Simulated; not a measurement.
# ErC4: one candidate of a structure search

Where does this trial cell of ErC4 go when cell and atoms are let free?

Computed with an electronic-structure code (DFT PBE, scalar-relativistic, plane waves, PAW; 4f electrons in the core of a trivalent norm-conserving potential, unless a step's input says otherwise).

### Step 1. Starting point

It takes space group I-43m (No. 217, cubic). Conventional cell: a = 5.662 Å, b = 5.662 Å, c = 5.662 Å, α = 90.00°, β = 90.00°, γ = 90.00°. Er (site symmetry -43m) has 4 C at 1.68 Å in its first shell of neighbours. Around C (site symmetry 3m) lie 1 Er at 1.68 Å.

Structure file:

```cif
data_structure
_symmetry_space_group_name_H-M 'I-43m'
_symmetry_Int_Tables_number 217
_cell_length_a 5.6620
_cell_length_b 5.6620
_cell_length_c 5.6620
_cell_angle_alpha 90.000
_cell_angle_beta 90.000
_cell_angle_gamma 90.000
_cell_volume 181.51
loop_
_atom_site_label
_atom_site_type_symbol
_atom_site_symmetry_multiplicity
_atom_site_Wyckoff_symbol
_atom_site_fract_x
_atom_site_fract_y
_atom_site_fract_z
_atom_site_occupancy
Er1 Er 2 a 0.00000 0.00000 0.00000 1
C1 C 8 c 0.32875 0.67125 0.32875 1
```

The cell is invented: species swapped into a database cell of SiF4 (I-43m, No. 217), with Er on the Si sites and C on the F sites. Its size is a rough estimate.

### Step 2. The guess as it stands, on a coarse mesh

input.yaml reads:

```yaml
crystal:
  lattice:
    - [-2.83097707, 2.83097707, 2.83097707]
    - [2.83097707, -2.83097707, 2.83097707]
    - [2.83097707, 2.83097707, -2.83097707]
  atoms:
    - { symbol: Er, position: [0.0, 0.0, 0.0] }
    - { symbol: C, position: [0.0, 0.65750057, 0.0] }
    - { symbol: C, position: [0.34249943, 0.34249943, 0.34249943] }
    - { symbol: C, position: [0.0, 0.0, 0.65750057] }
    - { symbol: C, position: [0.65750057, 0.0, 0.0] }
basis:
  ecutwfc: 770
kpoints:
  mp_grid: { grid: [4, 4, 4] }
hamiltonian:
  xc: pbe
  pseudopotentials:
    kind: paw
    paw: { Er: "pseudopotentials/pbe/nc/lanthanide_3plus/Er.nc.paw" }
scf:
  occupations: { method: gaussian, width: 0.1 }
  lower_state_search: "off"
output:
  forces: true
  stress: true
  eigenvalues: true
```

Run with:

```bash
> dft run input.yaml --threads 1 --pin off --max-ram 2560MiB --backend cpu --events-out ev --progress --plain --runs-dir out
```

The program printed (excerpt; [...] marks lines left out):

```text
[...]
SCF converged after 8 iterations
Free energy (F): -2202.171430 eV
[...]
E sigma→0 (E₀):  -2202.159593 eV
Entropy (-TS):   -0.023673 eV (-4.735 meV/atom)
Fermi energy:    3.500769 eV
[...]
--- Forces (eV/Å), atoms counted from 1 ---
  atom   1  Er    -0.00000000    -0.00000000     0.00000000
  atom   2  C     -4.28530605     4.28530605    -4.28530605
  atom   3  C      4.28530605     4.28530605     4.28530605
  atom   4  C     -4.28530605    -4.28530605     4.28530605
  atom   5  C      4.28530605    -4.28530605    -4.28530605
[...]
--- Stress (GPa, compression-positive) ---
       27.268325       0.000000       0.000000
       -0.000000      27.268325      -0.000000
        0.000000      -0.000000      27.268325
  P = ⅓ Tr σ = 27.2683 GPa (272.683 kbar)
--- Band table (eV; the first three rows and the last of 8) ---
  k-point 0: bands = ["-45.4947", "-21.1517", "-21.1517", "-21.1517", "-6.5069", "-4.0632", "-4.0632", "-4.0632", "1.0811", "1.0811", "2.3601", "2.3601", "2.3601", "2.8945", "2.8945", "2.8945", "4.7110", "4.7890", "4.7890"]
[...]
```

Run time: 6.9 s. Hardware: 1 thread of Intel Xeon at 2.50GHz (Skylake/Cascade Lake), shared host; peak memory 0.35 GiB.

The probe gives pressure 27.3 GPa, largest force 7.42 eV/Å, gap on this mesh none (metal). A cheap, loose relaxation comes first.

### Step 3. Coarse relaxation

input.yaml: that of step 2 with these lines changed.

```diff
@@ -27 +27,6 @@
   eigenvalues: true
+relax:
+  adjacent_minimum: "off"
+  f_tol: 0.04
+  max_steps: 70
+  cell: { stress_tol: 0.4 }
```

Run with:

```bash
> dft run input.yaml --threads 1 --pin off --max-ram 2560MiB --backend cpu --events-out ev --progress --plain --runs-dir out
```

The program printed:

```text
Warning: RAYON_NUM_THREADS=1 ignored (pool sized by the plan → 1); use --threads N
Er: read from a norm-conserving record beside PAW files; such a site has no one-centre terms, and under a hybrid no exact exchange with its core (scaled_semilocal), whatever hamiltonian.pseudopotentials.frozen_core_exchange says
Engine: dft, x86_64-unknown-linux-gnu
Pseudopotentials: kind: paw
Pseudopotential: Er, nc, valence charge 11, recommended cutoff 761.918815 eV (normal), <dir>
Pseudopotential: C, paw, valence charge 4, recommended cutoff 420 eV (normal), C.paw
Functional definition: PBE
  parameter kappa = 0.804
  parameter beta = 0.06672455060314922
  exchange = pbe_x(kappa = kappa, mu = beta*pi^2/3)
  correlation = pbe_c(beta = beta)
Crystal: 5 atoms, lattice volume = 90.755 Å³
Basis set: ecut = 770 eV, 4417 PW (Γ), exchange–correlation on 90×90×90 points (8 copies of the dense FFT grid, shifted against one another)
Bands: 19, of which v1, the nominal top of the filled ones, is band 14 counted from 1 (13 counted from 0)
Symmetry: 24 space group operations
Space group: I-43m (ITA 217), of the structure as read, at distance tolerance 4.5e-5 Å
k-points: 8 of 64 (time reversal used)
Non-local potential: Er, projectors of the file, l = 0: 2, l = 1: 2, l = 2: 2, l = 3: 1
Non-local potential: C, projectors of the file, l = 0: 2, l = 1: 2, l = 2: 1
PAW form: soft (Blöchl's): semilocal exchange-correlation on the pseudo side does not see the compensation charge
PAW one-centre angular grid: C, 110 points (default); XC on 64 Gauss nodes
Initial density: superposition of atomic densities (chi_scale 0.1, normalization cell, long waves kept (reshape's long-wave potential 0.00 eV rms))
Initial wavefunctions: pseudopotential atomic-orbital guess
Functional: x = pbe(κ = 0.804, μ = 0.2195149727645171), c = pbe(β = 0.06672455060314922)
SCF iter   1: F=—  HF=-2207.554603 eV  |F-HF|=—  |Δ(HF+E_count)|=         —  Δρ=9.50e-2  dr2=1.76e1  ethr=3.10e-3  ⟨swp⟩=7.5  Hψ=790  notcnv=0
preconditioner: auto → Kerker (q_TF=auto, 2.229 Å⁻¹)  [metal: Δε(μ)=0.056 eV  Ē_g=6.201 eV  σ=0.100 eV  W_gap=0.30  n_scr=18 (ndim 8)  ℏωp=17.0 eV  f_vac=0.000  D(μ)=4.59/eV (n_scr^D=42)]
SCF iter   2: F=—  HF=-2203.373951 eV  |F-HF|=—  |Δ(HF+E_count)|=    4.18e0  Δρ=4.15e-2  dr2=3.80e0  ethr=3.10e-3  ⟨swp⟩=3.1  Hψ=386  notcnv=0  defer=2
SCF iter   3: F=—  HF=-2202.184459 eV  |F-HF|=—  |Δ(HF+E_count)|=    1.19e0  Δρ=1.23e-2  dr2=2.69e-1  ethr=3.10e-3  ⟨swp⟩=2.4  Hψ=275  notcnv=0  defer=2
SCF iter   4: F=—  HF=-2202.148964 eV  |F-HF|=—  |Δ(HF+E_count)|=   3.55e-2  Δρ=3.88e-3  dr2=2.39e-2  ethr=9.94e-4  ⟨swp⟩=2.5  Hψ=273  notcnv=0  defer=3
SCF iter   5: F=—  HF=-2202.167803 eV  |F-HF|=—  |Δ(HF+E_count)|=   1.88e-2  Δρ=1.08e-3  dr2=1.42e-3  ethr=8.86e-5  ⟨swp⟩=2.2  Hψ=216  notcnv=0  defer=3
SCF iter   6: F=—  HF=-2202.171356 eV  |F-HF|=—  |Δ(HF+E_count)|=   3.55e-3  Δρ=2.24e-4  dr2=4.69e-5  ethr=5.25e-6  ⟨swp⟩=2.0  Hψ=228  notcnv=0  defer=3
SCF iter   7: F=—  HF=-2202.171426 eV  |F-HF|=—  |Δ(HF+E_count)|=   6.95e-5  Δρ=4.36e-5  dr2=1.43e-6  ethr=1.74e-7  ⟨swp⟩=2.0  Hψ=229  notcnv=0  defer=3
SCF iter   8: F=-2202.171430 eV  HF=-2202.171430 eV  |F-HF|=2.27e-7  |Δ(HF+E_count)|=   3.86e-6  Δρ=8.90e-6  dr2=6.57e-8  ethr=3.70e-10  ⟨swp⟩=9.2  Hψ=928  notcnv=0
SCF 1 converged in 8 iterations: F = -2202.171430 eV  dr2 = 6.57e-8
relax step   1: F+E_penalty+E_count = -2202.17142982 eV  Δ(F+E_penalty+E_count) = +0.000e0 eV  max|allowed force component| = 4.285e0 eV/Å  Δτ_max = 0.0000 Å  P = +27.268 GPa  Ω = 90.755 Å³  (8 SCF iters, dr2 threshold 1.00e-7 eV, accepted)
Crystal: 5 atoms, lattice volume = 78.285 Å³
Basis set: ecut = 770 eV, 3805 PW (Γ), exchange–correlation on 90×90×90 points (8 copies of the dense FFT grid, shifted against one another)
Initial density: handed on by an earlier stage of this run
Initial wavefunctions: those handed on with the density
iter 1 solved again at ethr=2.87e-4 eV; its pass at ethr=3.10e-3 eV (dr2=7.74e-2 eV) is discarded
SCF iter   1: F=—  HF=-2205.830519 eV  |F-HF|=—  |Δ(HF+E_count)|=         —  Δρ=1.74e-2  dr2=7.75e-2  ethr=2.87e-4  ⟨swp⟩=1.0  Hψ=1149  notcnv=0
preconditioner: auto → Kerker (q_TF=auto, 2.285 Å⁻¹)  [metal: Δε(μ)=0.045 eV  Ē_g=5.758 eV  σ=0.100 eV  W_gap=0.25  n_scr=12 (ndim 8)  ℏωp=18.3 eV  f_vac=0.000  D(μ)=3.47/eV (n_scr^D=18)]
SCF iter   2: F=—  HF=-2205.828861 eV  |F-HF|=—  |Δ(HF+E_count)|=   1.66e-3  Δρ=9.58e-3  dr2=2.56e-2  ethr=2.87e-4  ⟨swp⟩=1.0  Hψ=152  notcnv=0
SCF iter   3: F=—  HF=-2205.831416 eV  |F-HF|=—  |Δ(HF+E_count)|=   2.55e-3  Δρ=9.65e-4  dr2=8.33e-4  ethr=9.49e-5  ⟨swp⟩=2.0  Hψ=263  notcnv=0
SCF iter   4: F=—  HF=-2205.831880 eV  |F-HF|=—  |Δ(HF+E_count)|=   4.64e-4  Δρ=3.39e-4  dr2=1.54e-4  ethr=3.08e-6  ⟨swp⟩=2.5  Hψ=255  notcnv=0
SCF iter   5: F=—  HF=-2205.831931 eV  |F-HF|=—  |Δ(HF+E_count)|=   5.11e-5  Δρ=1.03e-4  dr2=1.26e-5  ethr=5.69e-7  ⟨swp⟩=2.1  Hψ=216  notcnv=0
SCF iter   6: F=-2205.831948 eV  HF=-2205.831947 eV  |F-HF|=6.52e-7  |Δ(HF+E_count)|=   1.61e-5  Δρ=2.30e-5  dr2=4.19e-7  ethr=1.85e-9  ⟨swp⟩=3.5  Hψ=702  notcnv=0
SCF 2 converged in 6 iterations: F = -2205.831948 eV  dr2 = 4.19e-7
relax step   2: F+E_penalty+E_count = -2205.83194770 eV  Δ(F+E_penalty+E_count) = -3.661e0 eV  max|allowed force component| = 4.731e0 eV/Å  Δτ_max = 0.1905 Å  P = +27.266 GPa  Ω = 78.285 Å³  energy of the carried Pulay correction = +4.796e-4 eV  (6 SCF iters, dr2 threshold 5.00e-7 eV, accepted)
Crystal: 5 atoms, lattice volume = 76.803 Å³
Basis set: ecut = 770 eV, 3781 PW (Γ), exchange–correlation on 90×90×90 points (8 copies of the dense FFT grid, shifted against one another)
iter 1 solved again at ethr=7.86e-4 eV; its pass at ethr=3.10e-3 eV (dr2=2.12e-1 eV) is discarded
SCF iter   1: F=—  HF=-2211.036192 eV  |F-HF|=—  |Δ(HF+E_count)|=         —  Δρ=1.94e-2  dr2=2.09e-1  ethr=7.86e-4  ⟨swp⟩=1.0  Hψ=1075  notcnv=0
preconditioner: auto → none  [insulator: Δε(μ)=0.243 eV  Ē_g=5.807 eV  σ=0.100 eV  W_gap=0.91  n_scr=12 (ndim 8)  ℏωp=18.5 eV  f_vac=0.000  D(μ)=0.78/eV (n_scr^D=0)  ε∞_Penn≈11.1]
SCF iter   2: F=—  HF=-2210.999133 eV  |F-HF|=—  |Δ(HF+E_count)|=   3.71e-2  Δρ=1.07e-2  dr2=3.67e-2  ethr=7.76e-4  ⟨swp⟩=2.6  Hψ=255  notcnv=0
SCF iter   3: F=—  HF=-2210.997252 eV  |F-HF|=—  |Δ(HF+E_count)|=   1.88e-3  Δρ=4.18e-3  dr2=6.14e-3  ethr=1.36e-4  ⟨swp⟩=2.6  Hψ=252  notcnv=0
SCF iter   4: F=—  HF=-2210.997654 eV  |F-HF|=—  |Δ(HF+E_count)|=   4.02e-4  Δρ=3.81e-4  dr2=4.58e-5  ethr=2.27e-5  ⟨swp⟩=2.8  Hψ=266  notcnv=0
SCF iter   5: F=—  HF=-2210.997613 eV  |F-HF|=—  |Δ(HF+E_count)|=   4.08e-5  Δρ=4.61e-5  dr2=4.42e-7  ethr=1.70e-7  ⟨swp⟩=2.8  Hψ=278  notcnv=0
SCF iter   6: F=-2210.997614 eV  HF=-2210.997614 eV  |F-HF|=2.66e-9  |Δ(HF+E_count)|=   3.61e-7  Δρ=7.53e-6  dr2=2.17e-8  ethr=1.64e-9  ⟨swp⟩=4.0  Hψ=752  notcnv=0
SCF 3 converged in 6 iterations: F = -2210.997614 eV  dr2 = 2.17e-8
relax step   3: F+E_penalty+E_count = -2210.99761378 eV  Δ(F+E_penalty+E_count) = -5.166e0 eV  max|allowed force component| = 3.568e0 eV/Å  Δτ_max = 0.1943 Å  P = +14.043 GPa  Ω = 76.803 Å³  energy of the carried Pulay correction = +5.413e-4 eV  (6 SCF iters, dr2 threshold 5.00e-7 eV, accepted)
Crystal: 5 atoms, lattice volume = 76.564 Å³
iter 1 solved again at ethr=7.57e-4 eV; its pass at ethr=3.10e-3 eV (dr2=2.04e-1 eV) is discarded
SCF iter   1: F=—  HF=-2214.424878 eV  |F-HF|=—  |Δ(HF+E_count)|=         —  Δρ=1.92e-2  dr2=1.87e-1  ethr=7.57e-4  ⟨swp⟩=1.0  Hψ=1078  notcnv=0
preconditioner: auto → none  [insulator: Δε(μ)=0.472 eV  Ē_g=10.115 eV  σ=0.100 eV  W_gap=0.77  n_scr=12 (ndim 8)  ℏωp=21.2 eV  f_vac=0.000  D(μ)=3.62/eV (n_scr^D=42)  ε∞_Penn≈5.4]
SCF iter   2: F=—  HF=-2214.391390 eV  |F-HF|=—  |Δ(HF+E_count)|=   3.35e-2  Δρ=9.94e-3  dr2=2.71e-2  ethr=6.92e-4  ⟨swp⟩=3.0  Hψ=288  notcnv=0
SCF iter   3: F=—  HF=-2214.391442 eV  |F-HF|=—  |Δ(HF+E_count)|=   5.22e-5  Δρ=4.32e-3  dr2=4.67e-3  ethr=1.00e-4  ⟨swp⟩=2.4  Hψ=254  notcnv=0
SCF iter   4: F=—  HF=-2214.392102 eV  |F-HF|=—  |Δ(HF+E_count)|=   6.59e-4  Δρ=2.30e-4  dr2=1.21e-5  ethr=1.73e-5  ⟨swp⟩=1.2  Hψ=170  notcnv=0
SCF iter   5: F=—  HF=-2214.392051 eV  |F-HF|=—  |Δ(HF+E_count)|=   5.05e-5  Δρ=4.19e-5  dr2=3.50e-7  ethr=4.48e-8  ⟨swp⟩=2.1  Hψ=263  notcnv=0
SCF iter   6: F=-2214.392051 eV  HF=-2214.392051 eV  |F-HF|=2.33e-9  |Δ(HF+E_count)|=   1.40e-7  Δρ=6.37e-6  dr2=1.33e-8  ethr=1.30e-9  ⟨swp⟩=4.4  Hψ=716  notcnv=0
SCF 4 converged in 6 iterations: F = -2214.392051 eV  dr2 = 1.33e-8
relax step   4: F+E_penalty+E_count = -2214.39205113 eV  Δ(F+E_penalty+E_count) = -3.394e0 eV  max|allowed force component| = 1.748e0 eV/Å  Δτ_max = 0.1947 Å  P = +2.024 GPa  Ω = 76.564 Å³  energy of the carried Pulay correction = +5.514e-4 eV  (6 SCF iters, dr2 threshold 5.00e-7 eV, accepted)
Crystal: 5 atoms, lattice volume = 74.309 Å³
Basis set: ecut = 770 eV, 3559 PW (Γ), exchange–correlation on 90×90×90 points (8 copies of the dense FFT grid, shifted against one another)
iter 1 solved again at ethr=3.77e-4 eV; its pass at ethr=3.10e-3 eV (dr2=1.02e-1 eV) is discarded
SCF iter   1: F=—  HF=-2215.481677 eV  |F-HF|=—  |Δ(HF+E_count)|=         —  Δρ=2.02e-2  dr2=1.05e-1  ethr=3.77e-4  ⟨swp⟩=1.0  Hψ=1056  notcnv=0
preconditioner: auto → none  [insulator: Δε(μ)=0.272 eV  Ē_g=6.220 eV  σ=0.100 eV  W_gap=0.67  n_scr=12 (ndim 8)  ℏωp=18.8 eV  f_vac=0.000  D(μ)=3.63/eV (n_scr^D=42)  ε∞_Penn≈10.1]
SCF iter   2: F=—  HF=-2215.485318 eV  |F-HF|=—  |Δ(HF+E_count)|=   3.64e-3  Δρ=9.95e-3  dr2=2.07e-2  ethr=3.77e-4  ⟨swp⟩=1.1  Hψ=153  notcnv=0
SCF iter   3: F=—  HF=-2215.490091 eV  |F-HF|=—  |Δ(HF+E_count)|=   4.77e-3  Δρ=1.19e-3  dr2=6.37e-4  ethr=7.68e-5  ⟨swp⟩=1.0  Hψ=152  notcnv=0
SCF iter   4: F=—  HF=-2215.490091 eV  |F-HF|=—  |Δ(HF+E_count)|=   6.50e-8  Δρ=2.97e-4  dr2=8.47e-5  ethr=2.36e-6  ⟨swp⟩=2.0  Hψ=245  notcnv=0
SCF iter   5: F=—  HF=-2215.490008 eV  |F-HF|=—  |Δ(HF+E_count)|=   8.25e-5  Δρ=7.23e-5  dr2=1.28e-6  ethr=3.14e-7  ⟨swp⟩=2.0  Hψ=241  notcnv=0
SCF iter   6: F=-2215.490008 eV  HF=-2215.490008 eV  |F-HF|=5.17e-8  |Δ(HF+E_count)|=   2.52e-7  Δρ=1.42e-5  dr2=8.13e-8  ethr=1.85e-9  ⟨swp⟩=6.8  Hψ=776  notcnv=0
SCF 5 converged in 6 iterations: F = -2215.490008 eV  dr2 = 8.13e-8
relax step   5: F+E_penalty+E_count = -2215.49000838 eV  Δ(F+E_penalty+E_count) = -1.098e0 eV  max|allowed force component| = 2.231e-2 eV/Å  Δτ_max = 0.1952 Å  P = -0.151 GPa  Ω = 74.309 Å³  energy of the carried Pulay correction = +6.478e-4 eV  (6 SCF iters, dr2 threshold 5.00e-7 eV, accepted)
Initial wavefunctions: pseudopotential atomic-orbital guess (no wavefunctions were taken with the density)
iter 1 solved again at ethr=1.59e-7 eV; its pass at ethr=3.10e-3 eV (dr2=4.29e-5 eV) is discarded
SCF iter   1: F=—  HF=-2215.489753 eV  |F-HF|=—  |Δ(HF+E_count)|=         —  Δρ=3.52e-5  dr2=1.19e-7  ethr=1.59e-7  ⟨swp⟩=3.0  Hψ=1138  notcnv=0
preconditioner: auto → none  [insulator: Δε(μ)=0.278 eV  Ē_g=6.230 eV  σ=0.100 eV  W_gap=0.64  n_scr=12 (ndim 8)  ℏωp=18.8 eV  f_vac=0.000  D(μ)=3.58/eV (n_scr^D=42)  ε∞_Penn≈10.1]
SCF iter   2: F=—  HF=-2215.489794 eV  |F-HF|=—  |Δ(HF+E_count)|=   4.10e-5  Δρ=1.74e-5  dr2=1.93e-8  ethr=4.42e-10  ⟨swp⟩=2.2  Hψ=258  notcnv=0
iter 3 did not close the SCF: its close was put off for the readings that it lacked (scf_convergence_deferred on its scf_iter line)
SCF iter   3: F=-2215.489794 eV  HF=-2215.489794 eV  |F-HF|=1.51e-8  |Δ(HF+E_count)|=   2.27e-7  Δρ=4.53e-6  dr2=2.72e-9  ethr=7.15e-11  ⟨swp⟩=2.0  Hψ=232  notcnv=0
iter 4 did not close the SCF: its close was put off for the readings that it lacked (scf_convergence_deferred on its scf_iter line)
SCF iter   4: F=-2215.489794 eV  HF=-2215.489794 eV  |F-HF|=1.14e-9  |Δ(HF+E_count)|=   1.52e-8  Δρ=1.12e-6  dr2=5.51e-11  ethr=1.01e-11  ⟨swp⟩=2.1  Hψ=257  notcnv=0
iter 5 did not close the SCF: its close was put off for the readings that it lacked (scf_convergence_deferred on its scf_iter line)
SCF iter   5: F=-2215.489794 eV  HF=-2215.489794 eV  |F-HF|=1.00e-11  |Δ(HF+E_count)|=   1.15e-9  Δρ=1.16e-7  dr2=1.17e-12  ethr=1.00e-12  ⟨swp⟩=2.9  Hψ=274  notcnv=0
SCF iter   6: F=-2215.489794 eV  HF=-2215.489794 eV  |F-HF|=4.55e-13  |Δ(HF+E_count)|=  9.55e-12  Δρ=9.77e-9  dr2=2.23e-14  ethr=1.00e-12  ⟨swp⟩=1.1  Hψ=356  notcnv=0
SCF 6 converged in 6 iterations: F = -2215.489794 eV  dr2 = 2.23e-14
relax step   6: F+E_penalty+E_count = -2215.48979415 eV  Δ(F+E_penalty+E_count) = +2.142e-4 eV  max|allowed force component| = 2.234e-2 eV/Å  Δτ_max = 0.0000 Å  P = -0.155 GPa  Ω = 74.309 Å³  stress off target by 1.55e-1 GPa  SCF on the basis re-selected at this cell (its energy is not comparable with the rows above)  (6 SCF iters)
basis re-selected at this cell: Δ(F+E_penalty+E_count) = +2.142e-4 eV, ΔP = -0.003 GPa vs the last step (what re-selecting the basis moved, of the pressure what is left beyond the Pulay correction that the steps carried, after the strain that the cell walked since its last selection, with what the two solves' SCF thresholds leave and, on support functions, any second-order correction that the steps lacked; it is no measure of the basis error at this ecutwfc). This SCF's stress stands 1.55e-1 GPa from its target on what of the cell is left free (relax.cell.stress_tol is 4.00e-1 GPa) and its largest allowed force component is 2.23e-2 eV/Å (relax.f_tol is 4.00e-2 eV/Å): within both
SCF converged after 6 iterations
Free energy (F): -2215.489794 eV
Harris-Foulkes:  -2215.489794 eV  (|F-HF|=4.55e-13)
Internal energy: -2215.471884 eV  (E = F + TS)
E sigma→0 (E₀):  -2215.480839 eV
Entropy (-TS):   -0.017910 eV (-3.582 meV/atom)
Fermi energy:    5.458881 eV
--- Per-component energies (eV) ---
  E_band       = -164.557823
  E_kinetic    = 615.629757
  E_local      = -1101.541218  (includes V_loc(G=0)·N_el)
  E_nonlocal   = 108.161635
  E_hartree    = 330.442152
  E_xc         = -494.296402
  E_vxc        = -430.089335  (∫ρ·V_xc dr)
  E_paw        = -389.844535  (= ΣΔE_a)
  E_vpaw       = -17.602971  (= ΣTr[D̂ρ^β])
  E_aug_tail   = 0.000001  (compensation charges beyond the density's cutoff)
  E_ewald      = -1284.023275
  E_smearing   = -0.017910  (= −TS)
  E_closure    = 0.000000  (closes the sum)
  Σ components = -2215.489794   (vs F -2215.489794, Δ=0.00e0)
--- Forces (eV/Å), atoms counted from 1 ---
  atom   1  Er    -0.00000000    -0.00000000    -0.00000000
  atom   2  C      0.02233600    -0.02233600     0.02233600
  atom   3  C     -0.02233600    -0.02233600    -0.02233600
  atom   4  C      0.02233600     0.02233600    -0.02233600
  atom   5  C     -0.02233600     0.02233600     0.02233600
  max |Σ_I F_I| component: 1.39e-17 eV/Å
--- Stress (GPa, compression-positive) ---
       -0.154611      -0.000000      -0.000000
        0.000000      -0.154611      -0.000000
       -0.000000      -0.000000      -0.154611
  P = ⅓ Tr σ = -0.1546 GPa (-1.546 kbar)
--- Band table (eV; the first three rows and the last of 8) ---
  k-point 0: bands = ["-41.9286", "-16.2879", "-16.2879", "-16.2879", "-5.9521", "-2.5700", "-2.5700", "-2.5700", "3.7322", "3.7322", "3.7322", "4.7160", "4.7160", "4.7160", "8.1622", "8.1622", "8.1622", "8.3667", "9.5465"]
  k-point 1: bands = ["-41.9283", "-16.3405", "-16.3079", "-16.2849", "-5.3651", "-2.8221", "-2.7729", "-2.1599", "3.3825", "3.7697", "3.9565", "4.4158", "4.6718", "4.7243", "6.8511", "7.0179", "7.2540", "8.2725", "8.8027"]
  k-point 2: bands = ["-41.9280", "-16.3916", "-16.3277", "-16.2819", "-4.4625", "-3.3502", "-2.9523", "-1.6522", "2.4302", "3.7579", "3.8377", "4.3031", "4.8257", "5.4847", "6.1336", "6.6695", "6.8232", "6.8933", "8.5578"]
  k-point 7: bands = ["-41.9275", "-16.3727", "-16.3727", "-16.3727", "-2.9046", "-2.9046", "-2.9046", "-0.1660", "1.4229", "1.4229", "1.7329", "3.0050", "3.0050", "3.0050", "7.8177", "7.8177", "7.8177", "9.0068", "9.0068"]
--- Relaxed structure (5 steps of the walk, 5 accepted, 1 SCFs on fresh bases) ---
  F+E_penalty+E_count = -2215.48979415 eV   max|allowed force component| = 2.234e-2 eV/Å   (the final SCF, on the basis selected at the relaxed cell)
  cell:  # Å, volume = 74.3095 Å³
    - [-2.6484677570847412, 2.6484677570847412, 2.6484677570847412]
    - [2.6484677570847412, -2.6484677570847412, 2.6484677570847412]
    - [2.6484677570847412, 2.6484677570847412, -2.6484677570847412]
  atoms:
    - { symbol: Er, position: [9.80423893565089e-19, -9.80423893565091e-19, -3.851859888774472e-34] }
    - { symbol: C, position: [-5.551115123125783e-17, 0.49950930288140116, -5.551115123125783e-17] }
    - { symbol: C, position: [0.5004906971185987, 0.5004906971185987, 0.5004906971185987] }
    - { symbol: C, position: [0.0, -5.551115123125783e-17, 0.4995093028814012] }
    - { symbol: C, position: [0.4995093028814012, 0.0, 5.551115123125783e-17] }
```

It took 48 s on 1 thread of Intel Xeon at 2.50GHz (Skylake/Cascade Lake), shared host; peak memory 0.37 GiB.

Step by step:

| step | E - E(step 1) (eV/cell) | largest force component (eV/Å) | pressure (GPa) | volume (Å³) |
| --- | --- | --- | --- | --- |
| 1 | 0.0000 | 4.2853 | 27.27 | 90.75 |
| 2 | -3.6605 | 4.7314 | 27.27 | 78.29 |
| 3 | -8.8262 | 3.5682 | 14.04 | 76.80 |
| 4 | -12.2206 | 1.7475 | 2.02 | 76.56 |
| 5 | -13.3186 | 0.0223 | -0.15 | 74.31 |
| 6 | -13.3184 | 0.0223 | -0.15 | 74.31 |

Step 1 is the start. Step 6 repeats the geometry before it on a plane-wave basis chosen anew for that cell, so its energy need not be comparable with the rows above.

Lengths and angles in the start's conventional setting:

|  | before | after | change |
| --- | --- | --- | --- |
| a (Å) | 5.662 | 5.297 | -6.4 % |
| b (Å) | 5.662 | 5.297 | -6.4 % |
| c (Å) | 5.662 | 5.297 | -6.4 % |
| volume (Å³/atom) | 18.15 | 14.86 | -18.1 % |
| shortest distance (Å) | 1.679 | 2.291 | +36.4 % |
| space group (0.01 Å) | I-43m | Im-3m | changed |

Forces and stress were held to the start's 24 operations: a distortion of lower symmetry was not tested.

(Part 1 of 2 ends here.)
